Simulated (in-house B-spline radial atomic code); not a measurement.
# Md⁴⁺: a fraction of an electron removed from 5f

How does the B3LYP energy of Md⁴⁺ change when part of an electron is removed from 5f?

The numbers are computed with in-house B-spline radial atomic code version 1 (non-relativistic B3LYP, spin-polarised, spherical fractional occupations, point nucleus, basis-set limit), except any that are marked as measured or tabulated.

## (1) The system

* element: mendelevium (Z = 101)
* charge: +4
* electrons: 97
* configuration: [Rn] 5f11
* Hamiltonian: non-relativistic
* nucleus: point

Outer shells as boxes (Hund's rule):

[Rn] 5f11
```
[Rn] core
5f [↑↓][↑↓][↑↓][↑↓][↑ ][↑ ][↑ ]
```

Where spins are not typed, each open shell is filled with up spins first.

## (2) The start, at fraction 0

The run's settings:

```ini
Z = 101
electrons = 97.0
configuration = [Rn] 5f11
hamiltonian = nr
method = b3lyp
spin_polarised = True
```

Results of the run (chosen fields of its result record, rounded):

```text
status: converged
scf [iteration, energy, orbital gradient]:
  - [1, -31987.9209738, 1.36]
  - [2, -32003.2495311, 1.12]
  - [3, -32031.9064733, 0.24]
  - [4, -32032.802215, 0.0759]
  - [5, -32032.8881921, 0.024]
  - [6, -32032.8969267, 0.00323]
  - [7, -32032.8969842, 0.00132]
  - [8, -32032.8970397, 0.000233]
  - [9, -32032.897041, 9.27e-06]
  - [10, -32032.897041, 6.33e-07]
energy [hartree]: {"total": -32032.897041, "kinetic": 32027.0877859, "nuclear": -75856.0652456, "coulomb": 12303.3234501, "exact_exchange": -100.178180914, "xc": -407.064850505}
orbitals [hartree, bohr; first row names the columns]:
  - ["name", "occ", "eps", "<r>", "<r^2>", "<1/r>", "r_max", "density_at_nucleus", "spin_orbit_zeta"]
  - ["1s up", 1.0, -4488.725, 0.014962, 0.000299, 100.43, 0.0099388, 324380.0, "-"]
  - ["1s down", 1.0, -4488.725, 0.014962, 0.000299, 100.43, 0.0099388, 324380.0, "-"]
  - ["2s up", 1.0, -796.14647, 0.062396, 0.0045582, 23.917, 0.053626, 36743.0, "-"]
  - ["2s down", 1.0, -796.14373, 0.062396, 0.0045581, 23.917, 0.053626, 36744.0, "-"]
  - ["2p up", 3.0, -772.65834, 0.052564, 0.0033391, 23.963, 0.041457, "-", 99.092]
  - ["2p down", 3.0, -772.65669, 0.052563, 0.003339, 23.963, 0.041457, "-", 99.093]
  - ["3s up", 1.0, -208.57865, 0.1542, 0.027067, 9.5003, 0.14407, 8657.9, "-"]
  - ["3s down", 1.0, -208.54887, 0.1542, 0.027066, 9.5006, 0.14407, 8658.5, "-"]
  - ["3p up", 3.0, -196.84192, 0.14591, 0.024582, 9.4688, 0.13473, "-", 22.844]
  - ["3p down", 3.0, -196.8132, 0.14591, 0.024581, 9.4692, 0.13472, "-", 22.846]
  - ["3d up", 5.0, -174.94989, 0.12596, 0.018437, 9.4288, 0.10458, "-", 3.8762]
  - ["3d down", 5.0, -174.92553, 0.12595, 0.018435, 9.4294, 0.10458, "-", 3.8768]
  - ["4s up", 1.0, -56.635137, 0.32344, 0.11754, 4.3875, 0.3103, 2418.5, "-"]
  - ["4s down", 1.0, -56.623564, 0.3234, 0.1175, 4.3879, 0.31031, 2418.7, "-"]
  - ["4p up", 3.0, -51.020966, 0.32136, 0.11684, 4.3164, 0.30621, "-", 6.1777]
  - ["4p down", 3.0, -51.008566, 0.32131, 0.11679, 4.3168, 0.30621, "-", 6.1782]
  - ["4d up", 5.0, -40.516228, 0.31435, 0.11325, 4.1794, 0.29252, "-", 0.96923]
  - ["4d down", 5.0, -40.501342, 0.31428, 0.11319, 4.1797, 0.29253, "-", 0.96922]
  - ["5s up", 1.0, -13.895997, 0.65091, 0.47268, 2.0945, 0.62238, 656.96, "-"]
  - ["5s down", 1.0, -13.802316, 0.65035, 0.47192, 2.097, 0.62187, 658.8, "-"]
  - ["5p up", 3.0, -11.572274, 0.67276, 0.50711, 2.0072, 0.63659, "-", 1.5844]
  - ["5p down", 3.0, -11.472753, 0.67219, 0.50633, 2.0095, 0.63601, "-", 1.5889]
  - ["4f up", 7.0, -25.818013, 0.29517, 0.10073, 3.9746, 0.24355, "-", 0.21579]
  - ["4f down", 7.0, -25.790872, 0.29518, 0.10072, 3.9741, 0.24364, "-", 0.21568]
  - ["5d up", 5.0, -7.4263025, 0.72982, 0.60332, 1.8141, 0.67, "-", 0.21273]
  - ["5d down", 5.0, -7.3118758, 0.72948, 0.60296, 1.8156, 0.66929, "-", 0.21319]
  - ["6s up", 1.0, -3.1414272, 1.4303, 2.2756, 0.90124, 1.3138, 126.19, "-"]
  - ["6s down", 1.0, -3.0995458, 1.4395, 2.3047, 0.89376, 1.3195, 123.28, "-"]
  - ["6p up", 3.0, -2.4349207, 1.5729, 2.7629, 0.81335, 1.42, "-", 0.26306]
  - ["6p down", 3.0, -2.4015157, 1.5852, 2.8059, 0.80522, 1.4282, "-", 0.25553]
  - ["5f up", 7.0, -2.4303155, 0.93184, 1.0235, 1.3964, 0.76346, "-", 0.028855]
  - ["5f down", 4.0, -2.2679282, 0.94306, 1.0526, 1.3838, 0.76495, "-", 0.028337]
sum_r [bohr^k]: {"-1": 751.0502, "1": 48.03558, "2": 46.57157}
density_at_nucleus [bohr^-3]: 745959.3
spin_density_at_nucleus [bohr^-3]: -0.15427
mass_velocity [hartree]: -9022.718
darwin [hartree]: 6302.125
```

It took 0.29 s on 1 thread, shared host.

## (3) 0.12 electron removed from 5f

The run's settings:

```ini
Z = 101
electrons = 96.88
configuration = [Rn] 5f10.88
hamiltonian = nr
method = b3lyp
spin_polarised = True
```

From the record:

```text
status: converged
iterations: 10
energy [hartree]: {"total": -32032.6202452, "kinetic": 32026.8159068, "nuclear": -75847.0096085, "coulomb": 12294.7101318, "exact_exchange": -100.15778151, "xc": -406.978893637}
orbitals [hartree, bohr; first row names the columns]:
  - ["name", "occ", "eps", "<r>"]
  - ["1s up", 1.0, -4488.8152, 0.014962]
  - ["1s down", 1.0, -4488.8152, 0.014962]
  - ["2s up", 1.0, -796.23858, 0.062396]
  - ["2s down", 1.0, -796.23572, 0.062396]
  - ["2p up", 3.0, -772.75006, 0.052564]
  - ["2p down", 3.0, -772.74835, 0.052563]
  - ["3s up", 1.0, -208.67265, 0.1542]
  - ["3s down", 1.0, -208.64154, 0.1542]
  - ["3p up", 3.0, -196.93586, 0.14591]
  - ["3p down", 3.0, -196.90585, 0.14591]
  - ["3d up", 5.0, -175.04366, 0.12596]
  - ["3d down", 5.0, -175.01821, 0.12595]
  - ["4s up", 1.0, -56.72769, 0.32344]
  - ["4s down", 1.0, -56.715602, 0.32339]
  - ["4p up", 3.0, -51.113534, 0.32136]
  - ["4p down", 3.0, -51.100582, 0.32131]
  - ["4d up", 5.0, -40.608863, 0.31434]
  - ["4d down", 5.0, -40.593315, 0.31428]
  - ["5s up", 1.0, -13.987329, 0.6508]
  - ["5s down", 1.0, -13.889538, 0.65022]
  - ["5p up", 3.0, -11.663195, 0.6726]
  - ["5p down", 3.0, -11.559324, 0.67201]
  - ["4f up", 7.0, -25.911132, 0.29516]
  - ["4f down", 7.0, -25.882787, 0.29517]
  - ["5d up", 5.0, -7.5160016, 0.72947]
  - ["5d down", 5.0, -7.3966218, 0.72912]
  - ["6s up", 1.0, -3.2119963, 1.4262]
  - ["6s down", 1.0, -3.168352, 1.4356]
  - ["6p up", 3.0, -2.501759, 1.5666]
  - ["6p down", 3.0, -2.4668779, 1.5791]
  - ["5f up", 7.0, -2.5148827, 0.92897]
  - ["5f down", 3.88, -2.3454315, 0.94035]
sum_r [bohr^k]: {"-1": 750.9605, "1": 47.84179, "2": 46.19488}
energy_minus_base [hartree]: 0.276795825
```

Wall time 0.28 s (1 thread, shared host).

energy_minus_base is the energy less that of the reference run.

## (4) 0.14 electron removed from 5f

The run's settings:

```ini
Z = 101
electrons = 96.86
configuration = [Rn] 5f10.86
hamiltonian = nr
method = b3lyp
spin_polarised = True
```

From the record:

```text
status: converged
iterations: 10
energy [hartree]: {"total": -32032.5732069, "kinetic": 32026.7696927, "nuclear": -75845.4931138, "coulomb": 12293.2691164, "exact_exchange": -100.154402091, "xc": -406.964500112}
orbitals [hartree, bohr; first row names the columns]:
  - ["name", "occ", "eps", "<r>"]
  - ["1s up", 1.0, -4488.8303, 0.014962]
  - ["1s down", 1.0, -4488.8303, 0.014962]
  - ["2s up", 1.0, -796.25401, 0.062396]
  - ["2s down", 1.0, -796.25112, 0.062396]
  - ["2p up", 3.0, -772.76542, 0.052564]
  - ["2p down", 3.0, -772.7637, 0.052563]
  - ["3s up", 1.0, -208.68839, 0.1542]
  - ["3s down", 1.0, -208.65706, 0.1542]
  - ["3p up", 3.0, -196.95159, 0.14591]
  - ["3p down", 3.0, -196.92137, 0.14591]
  - ["3d up", 5.0, -175.05936, 0.12596]
  - ["3d down", 5.0, -175.03373, 0.12595]
  - ["4s up", 1.0, -56.743187, 0.32344]
  - ["4s down", 1.0, -56.731012, 0.32339]
  - ["4p up", 3.0, -51.129033, 0.32136]
  - ["4p down", 3.0, -51.115989, 0.32131]
  - ["4d up", 5.0, -40.624374, 0.31434]
  - ["4d down", 5.0, -40.608715, 0.31428]
  - ["5s up", 1.0, -14.002614, 0.65078]
  - ["5s down", 1.0, -13.904135, 0.6502]
  - ["5p up", 3.0, -11.67841, 0.67258]
  - ["5p down", 3.0, -11.573812, 0.67198]
  - ["4f up", 7.0, -25.926724, 0.29516]
  - ["4f down", 7.0, -25.898177, 0.29517]
  - ["5d up", 5.0, -7.5310116, 0.72941]
  - ["5d down", 5.0, -7.4108033, 0.72906]
  - ["6s up", 1.0, -3.2237973, 1.4255]
  - ["6s down", 1.0, -3.1798585, 1.435]
  - ["6p up", 3.0, -2.5129388, 1.5655]
  - ["6p down", 3.0, -2.4778109, 1.5781]
  - ["5f up", 7.0, -2.529035, 0.9285]
  - ["5f down", 3.86, -2.3584024, 0.93991]
sum_r [bohr^k]: {"-1": 750.9455, "1": 47.80965, "2": 46.13273}
energy_minus_base [hartree]: 0.3238341
```

Wall time 0.28 s (1 thread, shared host).

## (5) 0.29 electron removed from 5f

The run's settings:

```ini
Z = 101
electrons = 96.71000000000001
configuration = [Rn] 5f10.71
hamiltonian = nr
method = b3lyp
spin_polarised = True
```

From the record:

```text
status: converged
iterations: 10
energy [hartree]: {"total": -32032.2121251, "kinetic": 32026.4148357, "nuclear": -75834.0541725, "coulomb": 12282.4124039, "exact_exchange": -100.129248015, "xc": -406.855944279}
orbitals [hartree, bohr; first row names the columns]:
  - ["name", "occ", "eps", "<r>"]
  - ["1s up", 1.0, -4488.9442, 0.014962]
  - ["1s down", 1.0, -4488.9442, 0.014962]
  - ["2s up", 1.0, -796.37038, 0.062396]
  - ["2s down", 1.0, -796.36733, 0.062396]
  - ["2p up", 3.0, -772.8813, 0.052564]
  - ["2p down", 3.0, -772.87948, 0.052563]
  - ["3s up", 1.0, -208.80712, 0.1542]
  - ["3s down", 1.0, -208.77412, 0.1542]
  - ["3p up", 3.0, -197.07025, 0.14591]
  - ["3p down", 3.0, -197.03842, 0.14591]
  - ["3d up", 5.0, -175.1778, 0.12596]
  - ["3d down", 5.0, -175.1508, 0.12595]
  - ["4s up", 1.0, -56.860055, 0.32344]
  - ["4s down", 1.0, -56.847229, 0.32339]
  - ["4p up", 3.0, -51.245921, 0.32136]
  - ["4p down", 3.0, -51.232178, 0.3213]
  - ["4d up", 5.0, -40.741348, 0.31434]
  - ["4d down", 5.0, -40.724851, 0.31427]
  - ["5s up", 1.0, -14.117824, 0.65064]
  - ["5s down", 1.0, -14.014158, 0.65003]
  - ["5p up", 3.0, -11.79309, 0.67238]
  - ["5p down", 3.0, -11.683005, 0.67176]
  - ["4f up", 7.0, -26.044316, 0.29515]
  - ["4f down", 7.0, -26.014248, 0.29516]
  - ["5d up", 5.0, -7.6441288, 0.72897]
  - ["5d down", 5.0, -7.5176792, 0.72861]
  - ["6s up", 1.0, -3.3126607, 1.4205]
  - ["6s down", 1.0, -3.2665074, 1.4303]
  - ["6p up", 3.0, -2.5971497, 1.5577]
  - ["6p down", 3.0, -2.5601615, 1.5706]
  - ["5f up", 7.0, -2.6356988, 0.92499]
  - ["5f down", 3.71, -2.4561662, 0.93659]
sum_r [bohr^k]: {"-1": 750.8322, "1": 47.57008, "2": 45.67213}
energy_minus_base [hartree]: 0.684915846
```

Wall time 0.27 s (1 thread, shared host).

## (6) 0.41 electron removed from 5f

The run's settings:

```ini
Z = 101
electrons = 96.59
configuration = [Rn] 5f10.59
hamiltonian = nr
method = b3lyp
spin_polarised = True
```

From the record:

```text
status: converged
iterations: 10
energy [hartree]: {"total": -32031.9126617, "kinetic": 32026.1204067, "nuclear": -75824.8208029, "coulomb": 12273.6654521, "exact_exchange": -100.109374423, "xc": -406.768343162}
orbitals [hartree, bohr; first row names the columns]:
  - ["name", "occ", "eps", "<r>"]
  - ["1s up", 1.0, -4489.0361, 0.014962]
  - ["1s down", 1.0, -4489.0361, 0.014962]
  - ["2s up", 1.0, -796.46431, 0.062396]
  - ["2s down", 1.0, -796.46114, 0.062396]
  - ["2p up", 3.0, -772.97483, 0.052564]
  - ["2p down", 3.0, -772.97293, 0.052563]
  - ["3s up", 1.0, -208.90296, 0.1542]
  - ["3s down", 1.0, -208.86861, 0.1542]
  - ["3p up", 3.0, -197.16604, 0.14591]
  - ["3p down", 3.0, -197.1329, 0.14591]
  - ["3d up", 5.0, -175.27342, 0.12596]
  - ["3d down", 5.0, -175.24531, 0.12595]
  - ["4s up", 1.0, -56.95436, 0.32343]
  - ["4s down", 1.0, -56.941006, 0.32339]
  - ["4p up", 3.0, -51.340241, 0.32135]
  - ["4p down", 3.0, -51.325934, 0.3213]
  - ["4d up", 5.0, -40.835739, 0.31434]
  - ["4d down", 5.0, -40.818566, 0.31427]
  - ["5s up", 1.0, -14.210707, 0.65053]
  - ["5s down", 1.0, -14.102859, 0.6499]
  - ["5p up", 3.0, -11.88554, 0.67222]
  - ["5p down", 3.0, -11.771031, 0.67158]
  - ["4f up", 7.0, -26.13921, 0.29515]
  - ["4f down", 7.0, -26.107913, 0.29516]
  - ["5d up", 5.0, -7.7353033, 0.72861]
  - ["5d down", 5.0, -7.6038258, 0.72824]
  - ["6s up", 1.0, -3.3841987, 1.4165]
  - ["6s down", 1.0, -3.3362662, 1.4265]
  - ["6p up", 3.0, -2.6649737, 1.5516]
  - ["6p down", 3.0, -2.6264871, 1.5647]
  - ["5f up", 7.0, -2.7216852, 0.92224]
  - ["5f down", 3.59, -2.5349838, 0.93398]
sum_r [bohr^k]: {"-1": 750.7408, "1": 47.38022, "2": 45.31053}
energy_minus_base [hartree]: 0.984379267
```

It took 0.27 s on 1 thread, shared host.

## (7) 0.5 electron removed from 5f

The run's settings:

```ini
Z = 101
electrons = 96.5
configuration = [Rn] 5f10.5
hamiltonian = nr
method = b3lyp
spin_polarised = True
```

From the record:

```text
status: converged
iterations: 10
energy [hartree]: {"total": -32031.6818398, "kinetic": 32025.8933919, "nuclear": -75817.8482829, "coulomb": 12267.0698798, "exact_exchange": -100.094619336, "xc": -406.702209227}
orbitals [hartree, bohr; first row names the columns]:
  - ["name", "occ", "eps", "<r>"]
  - ["1s up", 1.0, -4489.1055, 0.014962]
  - ["1s down", 1.0, -4489.1056, 0.014962]
  - ["2s up", 1.0, -796.53525, 0.062396]
  - ["2s down", 1.0, -796.53198, 0.062396]
  - ["2p up", 3.0, -773.04546, 0.052564]
  - ["2p down", 3.0, -773.04351, 0.052563]
  - ["3s up", 1.0, -208.97534, 0.1542]
  - ["3s down", 1.0, -208.93997, 0.1542]
  - ["3p up", 3.0, -197.23837, 0.14591]
  - ["3p down", 3.0, -197.20425, 0.14591]
  - ["3d up", 5.0, -175.34562, 0.12596]
  - ["3d down", 5.0, -175.31668, 0.12595]
  - ["4s up", 1.0, -57.025555, 0.32343]
  - ["4s down", 1.0, -57.011804, 0.32338]
  - ["4p up", 3.0, -51.411448, 0.32135]
  - ["4p down", 3.0, -51.396715, 0.3213]
  - ["4d up", 5.0, -40.907001, 0.31434]
  - ["4d down", 5.0, -40.889317, 0.31427]
  - ["5s up", 1.0, -14.280781, 0.65044]
  - ["5s down", 1.0, -14.169776, 0.64979]
  - ["5p up", 3.0, -11.955283, 0.6721]
  - ["5p down", 3.0, -11.837437, 0.67144]
  - ["4f up", 7.0, -26.210854, 0.29514]
  - ["4f down", 7.0, -26.17863, 0.29515]
  - ["5d up", 5.0, -7.8040759, 0.72834]
  - ["5d down", 5.0, -7.6688069, 0.72796]
  - ["6s up", 1.0, -3.4381099, 1.4136]
  - ["6s down", 1.0, -3.3888386, 1.4237]
  - ["6p up", 3.0, -2.7161043, 1.5471]
  - ["6p down", 3.0, -2.6764879, 1.5604]
  - ["5f up", 7.0, -2.7865524, 0.9202]
  - ["5f down", 3.5, -2.5944461, 0.93204]
sum_r [bohr^k]: {"-1": 750.6718, "1": 47.23885, "2": 45.0432}
energy_minus_base [hartree]: 1.21520121
```

Wall time 0.27 s (1 thread, shared host).

## (8) 0.56 electron removed from 5f

The run's settings:

```ini
Z = 101
electrons = 96.44
configuration = [Rn] 5f10.44
hamiltonian = nr
method = b3lyp
spin_polarised = True
```

From the record:

```text
status: converged
iterations: 10
energy [hartree]: {"total": -32031.5249796, "kinetic": 32025.7390849, "nuclear": -75813.1774828, "coulomb": 12262.6561905, "exact_exchange": -100.084855661, "xc": -406.657916564}
orbitals [hartree, bohr; first row names the columns]:
  - ["name", "occ", "eps", "<r>"]
  - ["1s up", 1.0, -4489.152, 0.014962]
  - ["1s down", 1.0, -4489.1521, 0.014962]
  - ["2s up", 1.0, -796.58277, 0.062396]
  - ["2s down", 1.0, -796.57944, 0.062396]
  - ["2p up", 3.0, -773.09278, 0.052564]
  - ["2p down", 3.0, -773.09079, 0.052563]
  - ["3s up", 1.0, -209.02383, 0.1542]
  - ["3s down", 1.0, -208.98777, 0.1542]
  - ["3p up", 3.0, -197.28682, 0.14591]
  - ["3p down", 3.0, -197.25204, 0.14591]
  - ["3d up", 5.0, -175.39399, 0.12596]
  - ["3d down", 5.0, -175.36449, 0.12595]
  - ["4s up", 1.0, -57.073239, 0.32343]
  - ["4s down", 1.0, -57.059222, 0.32338]
  - ["4p up", 3.0, -51.45914, 0.32135]
  - ["4p down", 3.0, -51.444122, 0.32129]
  - ["4d up", 5.0, -40.95473, 0.31434]
  - ["4d down", 5.0, -40.936704, 0.31426]
  - ["5s up", 1.0, -14.327692, 0.65038]
  - ["5s down", 1.0, -14.214572, 0.64972]
  - ["5p up", 3.0, -12.001969, 0.67201]
  - ["5p down", 3.0, -11.881888, 0.67135]
  - ["4f up", 7.0, -26.258841, 0.29514]
  - ["4f down", 7.0, -26.225994, 0.29515]
  - ["5d up", 5.0, -7.8501089, 0.72815]
  - ["5d down", 5.0, -7.7123026, 0.72778]
  - ["6s up", 1.0, -3.4741722, 1.4116]
  - ["6s down", 1.0, -3.4240063, 1.4219]
  - ["6p up", 3.0, -2.7503153, 1.5441]
  - ["6p down", 3.0, -2.7099428, 1.5575]
  - ["5f up", 7.0, -2.8299753, 0.91885]
  - ["5f down", 3.44, -2.6342522, 0.93076]
sum_r [bohr^k]: {"-1": 750.6255, "1": 47.14509, "2": 44.86678}
energy_minus_base [hartree]: 1.37206139
```

It took 0.27 s on 1 thread, shared host.

## (9) 0.63 electron removed from 5f

The run's settings:

```ini
Z = 101
electrons = 96.37
configuration = [Rn] 5f10.37
hamiltonian = nr
method = b3lyp
spin_polarised = True
```

From the record:

```text
status: converged
iterations: 10
energy [hartree]: {"total": -32031.3389519, "kinetic": 32025.5560509, "nuclear": -75807.7056423, "coulomb": 12257.4902178, "exact_exchange": -100.07353984, "xc": -406.606038474}
orbitals [hartree, bohr; first row names the columns]:
  - ["name", "occ", "eps", "<r>"]
  - ["1s up", 1.0, -4489.2065, 0.014962]
  - ["1s down", 1.0, -4489.2065, 0.014962]
  - ["2s up", 1.0, -796.63844, 0.062396]
  - ["2s down", 1.0, -796.63504, 0.062396]
  - ["2p up", 3.0, -773.14822, 0.052564]
  - ["2p down", 3.0, -773.14618, 0.052563]
  - ["3s up", 1.0, -209.08063, 0.1542]
  - ["3s down", 1.0, -209.04377, 0.1542]
  - ["3p up", 3.0, -197.34359, 0.14591]
  - ["3p down", 3.0, -197.30804, 0.14591]
  - ["3d up", 5.0, -175.45066, 0.12596]
  - ["3d down", 5.0, -175.4205, 0.12595]
  - ["4s up", 1.0, -57.129093, 0.32343]
  - ["4s down", 1.0, -57.114762, 0.32338]
  - ["4p up", 3.0, -51.515003, 0.32135]
  - ["4p down", 3.0, -51.49965, 0.32129]
  - ["4d up", 5.0, -41.010637, 0.31434]
  - ["4d down", 5.0, -40.992209, 0.31426]
  - ["5s up", 1.0, -14.382615, 0.65032]
  - ["5s down", 1.0, -14.267019, 0.64964]
  - ["5p up", 3.0, -12.056629, 0.67192]
  - ["5p down", 3.0, -11.933931, 0.67124]
  - ["4f up", 7.0, -26.31505, 0.29514]
  - ["4f down", 7.0, -26.281475, 0.29515]
  - ["5d up", 5.0, -7.9039993, 0.72794]
  - ["5d down", 5.0, -7.7632228, 0.72756]
  - ["6s up", 1.0, -3.5163668, 1.4093]
  - ["6s down", 1.0, -3.4651551, 1.4197]
  - ["6p up", 3.0, -2.7903525, 1.5406]
  - ["6p down", 3.0, -2.7490952, 1.5542]
  - ["5f up", 7.0, -2.8808141, 0.91729]
  - ["5f down", 3.37, -2.6808577, 0.92927]
sum_r [bohr^k]: {"-1": 750.5713, "1": 47.03617, "2": 44.66273}
energy_minus_base [hartree]: 1.55808906
```

Run time: 0.27 s. Hardware: 1 thread, shared host.

(Continued in part 2 of 2.)
